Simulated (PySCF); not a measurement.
**AsF3 (arsenic trifluoride) at B3LYP/6-31G(d) (spherical functions)**

What is the vertical singlet–triplet gap of AsF3 (arsenic trifluoride) at B3LYP/6-31G* (spherical functions)? Input form: a Python script.

Program for the calculation: PySCF 2.14.0.

3 further runs of the same task are left out: 3 set aside as unsound or not needed.

**What was measured.**

From NIST CCCBDB, for the gas: dipole moment 2.59 D.

How close the calculation comes is told below.

### 1 The molecule

The species is AsF3 (4 atoms), meant as a singlet with charge 0. As SMILES, `F[As](F)F`. Geometry: relaxed at PBE0-D4/def2-TZVP.

Bond lengths: F1–As2 1.715 Å, As2–F3 1.715 Å, As2–F4 1.715 Å. Angles: F1–As2–F3 95.9°, F1–As2–F4 95.9°, F3–As2–F4 95.9°.

### 2 The energy at B3LYP/6-31G(d) (spherical functions)

Contents of job.py:

```python
from pyscf import gto, dft

system = gto.Mole()
system.atom = '''
F       -0.445870       0.395590       1.362650
As      -0.461950      -0.457240      -0.125630
F        1.203970      -0.865930      -0.112740
F       -0.296160       0.927580      -1.124280
'''
system.verbose = 3
system.basis = '6-31g*'
system.max_memory = 1860
system.spin = 0
system.charge = 0
system.build()

calc0 = dft.RKS(system, xc='b3lyp')
calc0.grids.level = 5
calc0.conv_tol = 1e-10
calc0.kernel()
if not calc0.converged:
    calc0 = calc0.newton().run(calc0.mo_coeff, calc0.mo_occ)

energy = calc0.e_tot
print('Final energy', energy)
```

On the command line:

```sh
OMP_NUM_THREADS=1 python job.py
```

Output:

```text
converged SCF energy = -2535.20606401368
Final energy -2535.2060640136797
```

It took 10 s on 1 thread of Intel Xeon Platinum 8488C (Sapphire Rapids), shared host; peak memory 0.39 GiB.

### 3 The triplet, same level

Contents of job.py:

```python
from pyscf import gto, dft

mol = gto.Mole()
mol.atom = [
    ('F', (-0.445870, 0.395590, 1.362650)),
    ('As', (-0.461950, -0.457240, -0.125630)),
    ('F', (1.203970, -0.865930, -0.112740)),
    ('F', (-0.296160, 0.927580, -1.124280)),
]
mol.spin = 2
mol.basis = '6-31g*'
mol.verbose = 4
mol.max_memory = 1860
mol.build()

ks = dft.UKS(mol, xc='b3lyp')
ks.conv_tol = 1e-10
ks.grids.level = 5
ks.kernel()
if not ks.converged:
    ks = ks.newton().run(ks.mo_coeff, ks.mo_occ)

etot = ks.e_tot
print(f'total energy: {etot:.8f} hartree')
```

On the command line:

```sh
OMP_NUM_THREADS=1 python job.py
```

Output:

```text
PySCF version 2.14.0

[INPUT] num. atoms = 4
[INPUT] num. electrons = 60
[INPUT] charge = 0
[INPUT] spin (= nelec alpha-beta = 2S) = 2
[INPUT] symmetry False subgroup None
[INPUT] Mole.unit = angstrom
[INPUT] Symbol           X                Y                Z      unit          X                Y                Z       unit  Magmom
[INPUT]  1 F     -0.445870000000   0.395590000000   1.362650000000 AA   -0.842572187160   0.747556757617   2.575035303639 Bohr   0.0
[INPUT]  2 As    -0.461950000000  -0.457240000000  -0.125630000000 AA   -0.872958983243  -0.864058373196  -0.237406293029 Bohr   0.0
[INPUT]  3 F      1.203970000000  -0.865930000000  -0.112740000000 AA    2.275173562193  -1.636370543045  -0.213047723283 Bohr   0.0
[INPUT]  4 F     -0.296160000000   0.927580000000  -1.124280000000 AA   -0.559661289051   1.752872158624  -2.124581287326 Bohr   0.0

nuclear repulsion = 325.340009860451
number of shells = 30
number of NR pGTOs = 176
number of NR cGTOs = 74
basis = 6-31g*
ecp = {}

******** <class 'pyscf.dft.uks.UKS'> ********
method = UKS
initial guess = minao
damping factor = 0
level_shift factor = 0
DIIS = <class 'pyscf.scf.diis.CDIIS'>
diis_start_cycle = 1
diis_space = 8
diis_damp = 0
SCF conv_tol = 1e-10
SCF conv_tol_grad = None
SCF max_cycles = 50
direct_scf = True
direct_scf_tol = 1e-13
number electrons alpha = 31  beta = 29
XC library pyscf.dft.libxc version 7.0.0
    S. Lehtola, C. Steigemann, M. J.T. Oliveira, and M. A.L. Marques.,  SoftwareX 7, 1–5 (2018)
XC functionals = b3lyp
    P. J. Stephens, F. J. Devlin, C. F. Chabalowski, and M. J. Frisch.,  J. Phys. Chem. 98, 11623 (1994)
radial grids:
    Treutler-Ahlrichs [JCP 102, 346 (1995); DOI:10.1063/1.469408] (M4) radial grids

[... 10 lines left out ...]
[... the frontier-level lines of each cycle are left out ...]
[... 3 lines left out ...]
[... 5 lines left out ...]
[... 5 lines left out ...]
[... 5 lines left out ...]
[... 5 lines left out ...]
[... 5 lines left out ...]
[... 5 lines left out ...]
[... 5 lines left out ...]
[... 5 lines left out ...]
[... 5 lines left out ...]
[... 5 lines left out ...]
[... 5 lines left out ...]

cycle= 12 E= -2534.97590823111  delta_E= -2.66e-09  |g|= 1.4e-05  |ddm|= 0.000227


cycle= 13 E= -2534.97590823342  delta_E= -2.32e-09  |g|= 1.32e-05  |ddm|= 0.00023


cycle= 14 E= -2534.9759082355  delta_E= -2.08e-09  |g|= 1.33e-05  |ddm|= 0.000205


cycle= 15 E= -2534.97590823425  delta_E= 1.25e-09  |g|= 1.33e-05  |ddm|= 0.000122


cycle= 16 E= -2534.97590819809  delta_E= 3.62e-08  |g|= 1.08e-05  |ddm|= 0.0041


cycle= 17 E= -2534.97590817369  delta_E= 2.44e-08  |g|= 1.02e-05  |ddm|= 0.00383


cycle= 18 E= -2534.97590815245  delta_E= 2.12e-08  |g|= 6.11e-06  |ddm|= 0.00722


cycle= 19 E= -2534.97590815241  delta_E= 3.41e-11  |g|= 3.36e-06  |ddm|= 6.99e-05


Extra cycle  E= -2534.97590815242  delta_E= -2.27e-12  |g|= 5.7e-06  |ddm|= 1.66e-05
converged SCF energy = -2534.97590815242  <S^2> = 2.0038363  2S+1 = 3.0025564
total energy: -2534.97590815 hartree
```

It took 25 s on 1 thread of Intel Xeon Platinum 8488C (Sapphire Rapids), shared host; peak memory 0.4 GiB.

### 4 What came out

Level: B3LYP/6-31G* (spherical functions).

| quantity | value |
| --- | --- |
| singlet: total energy | -2535.20606 Eh |
| singlet: dipole moment | 2.27 D |
| singlet: HOMO energy | -9.28 eV |
| singlet: LUMO energy | -0.81 eV |
| singlet: HOMO–LUMO gap | 8.46 eV |
| triplet: total energy | -2534.97591 Eh |
| triplet: dipole moment | 1.89 D |
| triplet: HOMO energy (highest over α and β) | -3.18 eV |
| triplet: ⟨S²⟩ | 2.004 |
| vertical energy of the triplet above the singlet | 6.263 eV |

In words: At this shape the triplet lies 6.26 eV (604 kJ/mol) above the singlet. Mulliken charges (singlet) run from -0.36 on F1 to +1.09 on As2. At B3LYP/6-31G*: The measured dipole moment is 2.59 D (NIST CCCBDB); the computed value is 0.32 D (13 %) too low. Mulliken charges (triplet) run from -0.30 on F3 to +0.86 on As2.
